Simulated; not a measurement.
# SbPbBrO2: one candidate structure, part 2 of 3

Where does SbPbBrO2 go from the start given, structure listed in a database for this formula (Cmcm, No. 63)?

DFT PBE, scalar-relativistic, plane waves, PAW. Earlier steps stand in the parts before.

**3. Relaxing cell and atoms**

input.yaml reads:

```yaml
crystal:
  lattice:
    - [2.878616, -6.461406, 0.0]
    - [2.878616, 6.461406, 0.0]
    - [0.0, 0.0, 5.569879]
  atoms:
    - { symbol: Sb, position: [0.924622, 0.075378, 0.75] }
    - { symbol: Sb, position: [0.075378, 0.924622, 0.25] }
    - { symbol: Pb, position: [0.61228, 0.38772, 0.75] }
    - { symbol: Pb, position: [0.38772, 0.61228, 0.25] }
    - { symbol: Br, position: [0.255106, 0.744894, 0.75] }
    - { symbol: Br, position: [0.744894, 0.255106, 0.25] }
    - { symbol: O, position: [0.224975, 0.224975, 0.5] }
    - { symbol: O, position: [0.775025, 0.775025, 0.5] }
    - { symbol: O, position: [0.775025, 0.775025, 0.0] }
    - { symbol: O, position: [0.224975, 0.224975, 0.0] }
basis:
  ecutwfc: 420
kpoints:
  mp_grid: { grid: [6, 6, 6] }
hamiltonian:
  xc: pbe
scf:
  occupations: { method: gaussian, width: 0.02 }
output:
  forces: true
  stress: true
  eigenvalues: true
relax:
  adjacent_minimum: "off"
  f_tol: 0.01
  max_steps: 80
  cell: { stress_tol: 0.05 }
```

Started as:

```
dft run input.yaml --threads 1 --pin off --max-ram 2560MiB --backend cpu --events-out ev --progress --plain --runs-dir out
```

What it wrote:

```text
Warning: RAYON_NUM_THREADS=1 ignored (pool sized by the plan → 1); use --threads N
Engine: dft, x86_64-unknown-linux-gnu
Pseudopotentials: kind: paw
Pseudopotential: Sb, paw, valence charge 15, recommended cutoff 420 eV (normal), Sb.paw
Pseudopotential: Pb, paw, valence charge 14, recommended cutoff 420 eV (normal), Pb.paw
Pseudopotential: Br, paw, valence charge 7, recommended cutoff 420 eV (normal), Br.paw
Pseudopotential: O, paw, valence charge 6, recommended cutoff 420 eV (normal), O.paw
Functional definition: PBE
  parameter kappa = 0.804
  parameter beta = 0.06672455060314922
  exchange = pbe_x(kappa = kappa, mu = beta*pi^2/3)
  correlation = pbe_c(beta = beta)
Crystal: 10 atoms, lattice volume = 207.198 Å³
Basis set: ecut = 420 eV, 4055 PW (Γ), exchange–correlation on 96×96×80 points (8 copies of the dense FFT grid, shifted against one another)
Bands: 58, of which v1, the nominal top of the filled ones, is band 48 counted from 1 (47 counted from 0)
Symmetry: 8 space group operations
Space group: Cmcm (ITA 63), of the structure as read, at distance tolerance 5.9e-5 Å
k-points: 52 of 216
Non-local potential: Sb, projectors of the file, l = 0: 2, l = 1: 2, l = 2: 2, l = 3: 2
Non-local potential: Pb, projectors of the file, l = 0: 2, l = 1: 2, l = 2: 2, l = 3: 2
Non-local potential: Br, projectors of the file, l = 0: 2, l = 1: 2, l = 2: 2
Non-local potential: O, projectors of the file, l = 0: 2, l = 1: 2, l = 2: 1
PAW form: soft (Blöchl's): semilocal exchange-correlation on the pseudo side does not see the compensation charge
PAW one-centre angular grid: Sb, 590 points (default); XC on 64 Gauss nodes
PAW one-centre angular grid: Pb, 590 points (default); XC on 64 Gauss nodes
PAW one-centre angular grid: Br, 110 points (default); XC on 64 Gauss nodes
PAW one-centre angular grid: O, 110 points (default); XC on 64 Gauss nodes
Initial density: superposition of atomic densities (neutral atoms: chi_scale 0, normalization atom), corrected by the library's trained network
Initial wavefunctions: pseudopotential atomic-orbital guess
Functional: x = pbe(κ = 0.804, μ = 0.2195149727645171), c = pbe(β = 0.06672455060314922)
SCF iter   1: F=—  HF=-44620.138376 eV  |F-HF|=—  |Δ(HF+E_count)|=         —  Δρ=1.14e-3  dr2=1.90e-3  ethr=1.77e-3  ⟨swp⟩=6.5  Hψ=12683  notcnv=0  defer=2
preconditioner: auto → Resta (q_TF=auto, 2.400 Å⁻¹)  ε∞=3.9  [insulator: Δε(μ)=1.903 eV  Ē_g=13.254 eV  σ=0.020 eV  W_gap=1.00  n_scr=46 (ndim 8)  ℏωp=22.5 eV  f_vac=0.006  D(μ)=0.00/eV (n_scr^D=0)  ε∞_Penn≈3.9]
SCF iter   2: F=—  HF=-44620.138817 eV  |F-HF|=—  |Δ(HF+E_count)|=   4.41e-4  Δρ=5.98e-4  dr2=4.79e-4  ethr=1.98e-6  ⟨swp⟩=3.0  Hψ=7108  notcnv=0  defer=185
SCF iter   3: F=—  HF=-44620.139303 eV  |F-HF|=—  |Δ(HF+E_count)|=   4.87e-4  Δρ=2.57e-4  dr2=1.04e-4  ethr=4.99e-7  ⟨swp⟩=2.1  Hψ=4065  notcnv=0  defer=185
SCF iter   4: F=—  HF=-44620.139435 eV  |F-HF|=—  |Δ(HF+E_count)|=   1.32e-4  Δρ=4.41e-5  dr2=4.60e-6  ethr=1.08e-7  ⟨swp⟩=2.0  Hψ=3922  notcnv=0  defer=185
SCF iter   5: F=—  HF=-44620.139317 eV  |F-HF|=—  |Δ(HF+E_count)|=   1.18e-4  Δρ=1.55e-5  dr2=4.06e-7  ethr=4.79e-9  ⟨swp⟩=2.2  Hψ=4370  notcnv=0  defer=185
SCF iter   6: F=-44620.139317 eV  HF=-44620.139317 eV  |F-HF|=1.71e-9  |Δ(HF+E_count)|=   1.42e-7  Δρ=3.40e-6  dr2=2.64e-8  ethr=1.04e-10  ⟨swp⟩=11.2  Hψ=16152  notcnv=0
SCF 1 converged in 6 iterations: F = -44620.139317 eV  dr2 = 2.64e-8
relax step   1: F+E_penalty+E_count = -44620.13931747 eV  Δ(F+E_penalty+E_count) = +0.000e0 eV  max|allowed force component| = 7.056e-2 eV/Å  Δτ_max = 0.0000 Å  P = +0.183 GPa  Ω = 207.198 Å³  (6 SCF iters, dr2 threshold 1.00e-7 eV, accepted)
Crystal: 10 atoms, lattice volume = 208.368 Å³
Basis set: ecut = 420 eV, 4059 PW (Γ), exchange–correlation on 96×96×80 points (8 copies of the dense FFT grid, shifted against one another)
Initial density: handed on by an earlier stage of this run
Initial wavefunctions: those handed on with the density
iter 1 solved again at ethr=1.94e-6 eV; its pass at ethr=3.10e-3 eV (dr2=1.86e-3 eV) is discarded
SCF iter   1: F=—  HF=-44620.142156 eV  |F-HF|=—  |Δ(HF+E_count)|=         —  Δρ=9.95e-4  dr2=1.89e-3  ethr=1.94e-6  ⟨swp⟩=3.0  Hψ=16553  notcnv=0
preconditioner: auto → Resta (q_TF=auto, 2.398 Å⁻¹)  ε∞=3.9  [insulator: Δε(μ)=1.950 eV  Ē_g=13.258 eV  σ=0.020 eV  W_gap=1.00  n_scr=46 (ndim 8)  ℏωp=22.4 eV  f_vac=0.005  D(μ)=0.00/eV (n_scr^D=0)  ε∞_Penn≈3.9]
SCF iter   2: F=—  HF=-44620.141927 eV  |F-HF|=—  |Δ(HF+E_count)|=   2.29e-4  Δρ=5.50e-4  dr2=7.00e-4  ethr=1.94e-6  ⟨swp⟩=1.0  Hψ=3017  notcnv=0
SCF iter   3: F=—  HF=-44620.141852 eV  |F-HF|=—  |Δ(HF+E_count)|=   7.48e-5  Δρ=8.64e-5  dr2=1.91e-5  ethr=7.29e-7  ⟨swp⟩=2.4  Hψ=4438  notcnv=0
SCF iter   4: F=—  HF=-44620.141724 eV  |F-HF|=—  |Δ(HF+E_count)|=   1.28e-4  Δρ=1.99e-5  dr2=1.04e-6  ethr=1.99e-8  ⟨swp⟩=2.0  Hψ=4513  notcnv=0
iter 5 did not close the SCF: its close was put off for the readings that it lacked (scf_convergence_deferred on its scf_iter line)
SCF iter   5: F=-44620.141724 eV  HF=-44620.141724 eV  |F-HF|=4.97e-8  |Δ(HF+E_count)|=   6.44e-7  Δρ=6.03e-6  dr2=7.39e-8  ethr=1.08e-9  ⟨swp⟩=2.0  Hψ=5512  notcnv=0
SCF iter   6: F=-44620.141724 eV  HF=-44620.141724 eV  |F-HF|=1.12e-9  |Δ(HF+E_count)|=   6.79e-8  Δρ=1.79e-6  dr2=6.29e-9  ethr=7.70e-11  ⟨swp⟩=3.8  Hψ=10915  notcnv=0
SCF 2 converged in 6 iterations: F = -44620.141724 eV  dr2 = 6.29e-9
relax step   2: F+E_penalty+E_count = -44620.14172424 eV  Δ(F+E_penalty+E_count) = -2.407e-3 eV  max|allowed force component| = 9.037e-2 eV/Å  Δτ_max = 0.0208 Å  P = +0.219 GPa  Ω = 208.368 Å³  energy of the carried Pulay correction = -1.897e-3 eV  (6 SCF iters, dr2 threshold 4.03e-7 eV, accepted)
Crystal: 10 atoms, lattice volume = 209.122 Å³
Basis set: ecut = 420 eV, 4075 PW (Γ), exchange–correlation on 96×96×80 points (8 copies of the dense FFT grid, shifted against one another)
iter 1 solved again at ethr=5.31e-7 eV; its pass at ethr=3.10e-3 eV (dr2=5.10e-4 eV) is discarded
SCF iter   1: F=—  HF=-44620.141653 eV  |F-HF|=—  |Δ(HF+E_count)|=         —  Δρ=5.18e-4  dr2=3.78e-4  ethr=5.31e-7  ⟨swp⟩=3.1  Hψ=14698  notcnv=0  defer=1
preconditioner: auto → Resta (q_TF=auto, 2.396 Å⁻¹)  ε∞=3.9  [insulator: Δε(μ)=1.974 eV  Ē_g=13.232 eV  σ=0.020 eV  W_gap=1.00  n_scr=46 (ndim 8)  ℏωp=22.4 eV  f_vac=0.006  D(μ)=0.00/eV (n_scr^D=0)  ε∞_Penn≈3.9]
SCF iter   2: F=—  HF=-44620.141482 eV  |F-HF|=—  |Δ(HF+E_count)|=   1.71e-4  Δρ=2.68e-4  dr2=1.20e-4  ethr=3.94e-7  ⟨swp⟩=1.2  Hψ=3261  notcnv=0  defer=1
SCF iter   3: F=—  HF=-44620.141470 eV  |F-HF|=—  |Δ(HF+E_count)|=   1.14e-5  Δρ=4.10e-5  dr2=4.02e-6  ethr=1.25e-7  ⟨swp⟩=2.1  Hψ=5005  notcnv=0  defer=1
iter 4 did not close the SCF: its close was put off for the readings that it lacked (scf_convergence_deferred on its scf_iter line)
SCF iter   4: F=-44620.141472 eV  HF=-44620.141472 eV  |F-HF|=2.06e-7  |Δ(HF+E_count)|=   1.78e-6  Δρ=1.04e-5  dr2=2.42e-7  ethr=4.19e-9  ⟨swp⟩=2.2  Hψ=5328  notcnv=0  defer=1
iter 5 did not close the SCF: its close was put off for the readings that it lacked (scf_convergence_deferred on its scf_iter line)
SCF iter   5: F=-44620.141472 eV  HF=-44620.141472 eV  |F-HF|=9.89e-9  |Δ(HF+E_count)|=   2.52e-7  Δρ=3.57e-6  dr2=2.19e-8  ethr=2.52e-10  ⟨swp⟩=2.1  Hψ=5471  notcnv=0  defer=1
SCF iter   6: F=-44620.141472 eV  HF=-44620.141472 eV  |F-HF|=2.34e-9  |Δ(HF+E_count)|=   1.57e-8  Δρ=8.02e-7  dr2=1.39e-9  ethr=2.28e-11  ⟨swp⟩=2.9  Hψ=9838  notcnv=0
SCF 3 converged in 6 iterations: F = -44620.141472 eV  dr2 = 1.39e-9
relax step   3: F+E_penalty+E_count = -44620.14147226 eV  Δ(F+E_penalty+E_count) = +2.520e-4 eV  max|allowed force component| = 5.204e-2 eV/Å  Δτ_max = 0.0064 Å  P = -0.081 GPa  Ω = 209.122 Å³  energy of the carried Pulay correction = -3.114e-3 eV  (6 SCF iters, dr2 threshold 5.10e-7 eV, accepted)
[... 12 lines left out ...]
relax step   4: F+E_penalty+E_count = -44620.14187035 eV  Δ(F+E_penalty+E_count) = -3.981e-4 eV  max|allowed force component| = 7.765e-3 eV/Å  Δτ_max = 0.0018 Å  P = -0.003 GPa  Ω = 208.988 Å³  energy of the carried Pulay correction = -2.898e-3 eV  (6 SCF iters, dr2 threshold 1.69e-7 eV, accepted)
[... 16 lines left out ...]
relax step   5: F+E_penalty+E_count = -44620.14515292 eV  Δ(F+E_penalty+E_count) = -3.283e-3 eV  max|allowed force component| = 8.127e-3 eV/Å  Δτ_max = 0.0000 Å  P = +0.022 GPa  Ω = 208.988 Å³  stress off target by 5.96e-2 GPa  SCF on the basis re-selected at this cell (its energy is not comparable with the rows above)  (9 SCF iters)
[... 12 lines left out ...]
relax step   6: F+E_penalty+E_count = -44620.14490502 eV  Δ(F+E_penalty+E_count) = +2.479e-4 eV  max|allowed force component| = 3.583e-3 eV/Å  Δτ_max = 0.0017 Å  P = +0.010 GPa  Ω = 209.187 Å³  energy of the carried Pulay correction = -3.232e-4 eV  (6 SCF iters, dr2 threshold 8.89e-9 eV, accepted)
iter 1 solved again at ethr=2.95e-7 eV; its pass at ethr=3.10e-3 eV (dr2=2.83e-4 eV) is discarded
SCF iter   1: F=—  HF=-44620.145355 eV  |F-HF|=—  |Δ(HF+E_count)|=         —  Δρ=6.52e-6  dr2=1.37e-8  ethr=2.95e-7  ⟨swp⟩=4.5  Hψ=22144  notcnv=0
eigensolver tolerance schedule: the retry pair's looser diagonalisation over-reported the residual by 20742.10 of it (diagonalisation noise at an unbounded share of the residual, at the tolerance the schedule requests for it); recorded, not acted on — ethr = c·dr2/N_el stays at c = 1.0e-1
SCF iter   2: F=—  HF=-44620.145222 eV  |F-HF|=—  |Δ(HF+E_count)|=   1.33e-4  Δρ=3.42e-6  dr2=3.62e-9  ethr=1.42e-11  ⟨swp⟩=4.1  Hψ=8558  notcnv=0
SCF iter   3: F=—  HF=-44620.145222 eV  |F-HF|=—  |Δ(HF+E_count)|=   8.59e-9  Δρ=1.30e-6  dr2=4.69e-10  ethr=3.77e-12  ⟨swp⟩=2.0  Hψ=5512  notcnv=0
iter 4 did not close the SCF: its close was put off for the readings that it lacked (scf_convergence_deferred on its scf_iter line)
SCF iter   4: F=-44620.145222 eV  HF=-44620.145222 eV  |F-HF|=2.91e-11  |Δ(HF+E_count)|=   1.96e-9  Δρ=1.77e-7  dr2=1.28e-11  ethr=1.00e-12  ⟨swp⟩=2.0  Hψ=4903  notcnv=0
iter 5 did not close the SCF: its close was put off for the readings that it lacked (scf_convergence_deferred on its scf_iter line)
SCF iter   5: F=-44620.145222 eV  HF=-44620.145222 eV  |F-HF|=1.46e-11  |Δ(HF+E_count)|=  3.64e-11  Δρ=3.47e-8  dr2=1.30e-12  ethr=1.00e-12  ⟨swp⟩=1.0  Hψ=3016  notcnv=0
iter 6 did not close the SCF: its close was put off for the readings that it lacked (scf_convergence_deferred on its scf_iter line)
SCF iter   6: F=-44620.145222 eV  HF=-44620.145222 eV  |F-HF|=7.28e-12  |Δ(HF+E_count)|=  7.28e-12  Δρ=1.01e-8  dr2=1.32e-13  ethr=1.00e-12  ⟨swp⟩=1.0  Hψ=3016  notcnv=0
iter 7 did not close the SCF: its close was put off for the readings that it lacked (scf_convergence_deferred on its scf_iter line)
SCF iter   7: F=-44620.145222 eV  HF=-44620.145222 eV  |F-HF|=2.18e-11  |Δ(HF+E_count)|=  7.28e-12  Δρ=1.05e-9  dr2=3.00e-15  ethr=1.00e-12  ⟨swp⟩=1.0  Hψ=3016  notcnv=0
SCF iter   8: F=-44620.145222 eV  HF=-44620.145222 eV  |F-HF|=0.00e0  |Δ(HF+E_count)|=  7.28e-12  Δρ=6.72e-10  dr2=6.72e-16  ethr=1.00e-12  ⟨swp⟩=2.0  Hψ=6817  notcnv=0
SCF 7 converged in 8 iterations: F = -44620.145222 eV  dr2 = 6.72e-16
relax step   7: F+E_penalty+E_count = -44620.14522199 eV  Δ(F+E_penalty+E_count) = -3.170e-4 eV  max|allowed force component| = 3.577e-3 eV/Å  Δτ_max = 0.0000 Å  P = +0.011 GPa  Ω = 209.187 Å³  stress off target by 2.49e-2 GPa  SCF on the basis re-selected at this cell (its energy is not comparable with the rows above)  (8 SCF iters)
basis re-selected at this cell: Δ(F+E_penalty+E_count) = -3.170e-4 eV, ΔP = +0.001 GPa vs the last step (what re-selecting the basis moved, of the pressure what is left beyond the Pulay correction that the steps carried, after the strain that the cell walked since its last selection, with what the two solves' SCF thresholds leave and, on support functions, any second-order correction that the steps lacked; it is no measure of the basis error at this ecutwfc). This SCF's stress stands 2.49e-2 GPa from its target on what of the cell is left free (relax.cell.stress_tol is 5.00e-2 GPa) and its largest allowed force component is 3.58e-3 eV/Å (relax.f_tol is 1.00e-2 eV/Å): within both
SCF converged after 8 iterations
Free energy (F): -44620.145222 eV
Harris-Foulkes:  -44620.145222 eV  (|F-HF|=0.00e0)
Internal energy: -44620.145222 eV  (E = F + TS)
E sigma→0 (E₀):  -44620.145222 eV
Fermi energy:    8.011899 eV
--- Per-component energies (eV) ---
  E_band       = -549.880539
  E_kinetic    = 1950.485990
  E_local      = -8630.251239  (includes V_loc(G=0)·N_el)
  E_nonlocal   = 1758.991904
  E_hartree    = 3612.218730
  E_xc         = -1543.301038
  E_vxc        = -1041.311471  (∫ρ·V_xc dr)
  E_paw        = -35080.445984  (= ΣΔE_a)
  E_vpaw       = -1812.242813  (= ΣTr[D̂ρ^β])
  E_aug_tail   = 0.009631  (compensation charges beyond the density's cutoff)
  E_ewald      = -6687.853217
  E_smearing   = -0.000000  (= −TS)
  E_closure    = -0.000000  (closes the sum)
  Σ components = -44620.145222   (vs F -44620.145222, Δ=0.00e0)
--- Forces (eV/Å), atoms counted from 1 ---
  atom   1  Sb     0.00000000    -0.00263693     0.00000000
  atom   2  Sb    -0.00000000     0.00263693     0.00000000
  atom   3  Pb    -0.00000000    -0.00357665     0.00000000
  atom   4  Pb     0.00000000     0.00357665     0.00000000
  atom   5  Br     0.00000000    -0.00058593     0.00000000
  atom   6  Br    -0.00000000     0.00058593     0.00000000
  atom   7  O     -0.00330544    -0.00000000    -0.00000000
  atom   8  O      0.00330544    -0.00000000     0.00000000
  atom   9  O      0.00330544    -0.00000000     0.00000000
  atom  10  O     -0.00330544     0.00000000    -0.00000000
  max |Σ_I F_I| component: 5.64e-18 eV/Å
--- Stress (GPa, compression-positive) ---
        0.004675      -0.000000      -0.000000
       -0.000000       0.024927       0.000000
       -0.000000       0.000000       0.004284
  P = ⅓ Tr σ = 0.0113 GPa (0.113 kbar)
--- Band table (eV; the first three rows and the last of 52) ---
  k-point 0: bands = ["-21.5374", "-21.4906", "-21.4846", "-21.4794", "-21.4662", "-21.4618", "-21.4374", "-21.4166", "-21.4046", "-21.4044", "-11.7235", "-10.5525", "-10.5306", "-9.8385", "-8.7804", "-8.7606", "-8.7562", "-8.7505", "-8.7485", "-8.7447", "-8.7249", "-8.6483", "-8.5428", "-8.4219", "-6.6358", "-6.2674", "-2.1957", "-1.1537", "-0.4446", "1.4718", "1.7381", "2.3831", "2.9769", "3.3086", "3.9553", "4.3787", "4.8621", "4.9249", "5.0650", "5.1338", "5.1665", "5.3878", "5.5899", "5.7403", "5.7938", "5.8717", "5.9005", "7.0008", "8.9991", "9.3569", "11.1364", "11.1369", "11.6902", "11.9296", "12.0976", "12.5652", "13.0497", "13.1755"]
  k-point 1: bands = ["-21.5349", "-21.4899", "-21.4885", "-21.4847", "-21.4591", "-21.4587", "-21.4381", "-21.4153", "-21.4131", "-21.4009", "-11.6557", "-10.6432", "-10.4878", "-9.8888", "-8.7778", "-8.7603", "-8.7584", "-8.7549", "-8.7483", "-8.7455", "-8.7226", "-8.6598", "-8.5372", "-8.4336", "-6.6054", "-6.2855", "-2.0073", "-1.1177", "-0.4011", "1.2100", "1.9168", "2.2470", "2.7226", "3.4156", "3.5821", "4.5387", "4.8857", "5.0121", "5.1829", "5.1830", "5.2668", "5.4501", "5.5691", "5.6171", "5.7571", "5.7815", "5.8594", "6.9879", "9.4735", "9.6537", "10.5812", "11.2896", "11.6494", "12.0627", "12.1883", "12.2711", "12.8015", "13.3031"]
  k-point 2: bands = ["-21.5275", "-21.5026", "-21.4883", "-21.4852", "-21.4504", "-21.4504", "-21.4401", "-21.4252", "-21.4116", "-21.4021", "-11.4638", "-10.8813", "-10.3685", "-10.0231", "-8.7732", "-8.7696", "-8.7627", "-8.7536", "-8.7499", "-8.7484", "-8.7134", "-8.6809", "-8.5207", "-8.4622", "-6.5259", "-6.3403", "-1.5484", "-1.0565", "-0.2700", "0.6215", "2.0300", "2.2785", "2.4164", "3.4080", "3.7292", "3.9033", "4.2468", "4.8605", "5.3200", "5.3838", "5.4695", "5.4697", "5.6580", "5.7186", "5.9324", "5.9478", "6.1826", "6.8388", "9.9504", "10.2794", "10.3309", "10.9892", "11.6237", "12.0450", "12.1006", "12.4301", "12.7236", "13.0348"]
  k-point 51: bands = ["-21.5163", "-21.5163", "-21.4865", "-21.4865", "-21.4441", "-21.4441", "-21.4385", "-21.4385", "-21.4065", "-21.4065", "-11.1825", "-11.1825", "-10.1990", "-10.1990", "-8.7664", "-8.7664", "-8.7558", "-8.7558", "-8.7521", "-8.7521", "-8.7062", "-8.7062", "-8.4931", "-8.4931", "-6.4418", "-6.4418", "-1.2335", "-1.2335", "0.1356", "0.1356", "2.1488", "2.1488", "3.1521", "3.1521", "4.3316", "4.3316", "4.3513", "4.3513", "4.7444", "4.7444", "5.2747", "5.2747", "5.5353", "5.5353", "5.5683", "5.5683", "6.7825", "6.7825", "11.0762", "11.0762", "11.4862", "11.4862", "11.7474", "11.7474", "12.1876", "12.1876", "12.2495", "12.2495"]
--- Relaxed structure (5 steps of the walk, 5 accepted, 2 SCFs on fresh bases) ---
  F+E_penalty+E_count = -44620.14522199 eV   max|allowed force component| = 3.577e-3 eV/Å   (the final SCF, on the basis selected at the relaxed cell)
  cell:  # Å, volume = 209.1870 Å³
    - [2.874171345483408, -6.544237895905384, 1.7676517254586937e-33]
    - [2.874171345483408, 6.544237895905384, 1.13675259281945e-33]
    - [2.9005301776986105e-33, -2.7192470415924477e-34, 5.560744296683354]
  atoms:
    - { symbol: Sb, position: [0.9251035248951949, 0.07489647510480513, 0.7499999999999999] }
    - { symbol: Sb, position: [0.07489647510480513, 0.9251035248951949, 0.24999999999999994] }
    - { symbol: Pb, position: [0.6105977740859018, 0.38940222591409823, 0.7499999999999999] }
    - { symbol: Pb, position: [0.38940222591409823, 0.6105977740859018, 0.24999999999999994] }
    - { symbol: Br, position: [0.25673408547263554, 0.7432659145273643, 0.7499999999999999] }
    - { symbol: Br, position: [0.7432659145273643, 0.25673408547263554, 0.24999999999999994] }
    - { symbol: O, position: [0.22575846593201776, 0.22575846593201776, 0.4999999999999999] }
    - { symbol: O, position: [0.7742415340679821, 0.7742415340679821, 0.4999999999999999] }
    - { symbol: O, position: [0.7742415340679821, 0.7742415340679821, 1.629468945900772e-34] }
    - { symbol: O, position: [0.22575846593201776, 0.22575846593201776, -6.180744277554655e-35] }
```

It took 86 s on 1 thread of AMD EPYC 9R45 (Zen 5), shared host; peak memory 0.84 GiB.

The steps of the relaxation:

| step | E - E(step 1) (eV/cell) | largest force component (eV/Å) | pressure (GPa) | volume (Å³) |
| --- | --- | --- | --- | --- |
| 1 | 0.0000 | 0.0706 | 0.18 | 207.20 |
| 2 | -0.0024 | 0.0904 | 0.22 | 208.37 |
| 3 | -0.0022 | 0.0520 | -0.08 | 209.12 |
| 4 | -0.0026 | 0.0078 | 0.00 | 208.99 |
| 5 | -0.0058 | 0.0081 | 0.02 | 208.99 |
| 6 | -0.0056 | 0.0036 | 0.01 | 209.19 |
| 7 | -0.0059 | 0.0036 | 0.01 | 209.19 |

Step 1 is the start. Steps 5, 7 each repeat the geometry before them on a plane-wave basis chosen anew, so the energy can jump there without any move.

Lengths and angles in the start's conventional setting:

|  | before | after | change |
| --- | --- | --- | --- |
| a (Å) | 5.757 | 5.748 | -0.2 % |
| b (Å) | 12.923 | 13.088 | +1.3 % |
| c (Å) | 5.570 | 5.561 | -0.2 % |
| volume (Å³/atom) | 20.72 | 20.92 | +1.0 % |
| shortest distance (Å) | 2.137 | 2.140 | +0.1 % |
| space group (0.01 Å) | Cmcm | Cmcm | same |

Forces and stress were held to the start's 8 operations: a distortion of lower symmetry was not tested.

[end of part 2 of 3]
